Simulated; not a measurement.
# MgSe: the cost of one run

Method: DFT PBEsol, scalar-relativistic, plane waves, PAW.

The COD entry's cell or inner coordinates are ideal or old and differ from later refinements, so a difference from it is no clean test against experiment.

2 further runs of the same task are left out: 1 that didn't finish, 1 set aside as unsound or not needed.

**1. The structure to begin with**

The structure is cubic, space group Fm-3m (No. 225). Conventional cell: a = 5.451 Å, b = 5.451 Å, c = 5.451 Å, α = 90.00°, β = 90.00°, γ = 90.00°. Around Mg (site symmetry m-3m) lie 6 Se at 2.73 Å. Around Se (site symmetry m-3m) lie 6 Mg at 2.73 Å.

Structure file:

```
Mg Se
1.0
     0.00000    2.72550    2.72550
     2.72550    0.00000    2.72550
     2.72550    2.72550    0.00000
Mg Se
1 1
Cartesian
  0.0000 0.0000 0.0000
  2.7255 2.7255 2.7255
```

The structure comes from the Crystallography Open Database.

**2. A change within a subgroup**

The change: strain xx, yy, zz, yz, xz, xy = +1.3, +1.3, +1.3, +2.0, -2.0, +2.0 %.

Contents of input.yaml:

```yaml
crystal:
  lattice:
    - [0.0, 2.81440581, 2.81440581]
    - [2.70538581, 0.10902, 2.70538581]
    - [2.81440581, 2.81440581, 0.0]
  atoms:
    - { symbol: Mg, position: [0.0, 0.0, 0.0] }
    - { symbol: Se, position: [0.5, 0.5, 0.5] }
basis:
  ecutwfc: 420
kpoints:
  mp_grid: { grid: [8, 8, 8] }
hamiltonian:
  xc: pbesol
scf:
  occupations: { method: gaussian, width: 0.02 }
output:
  forces: true
  stress: true
  eigenvalues: true
```

Launch:

```bash
> dft run input.yaml --threads 1 --pin off --max-ram 1331MiB --backend cpu --events-out ev --progress --plain --runs-dir out
```

Q: Estimate wall time and peak memory on 1 thread of an x86-64 CPU, shared host.

About 4.9 s, with a peak of 0.36 GiB.
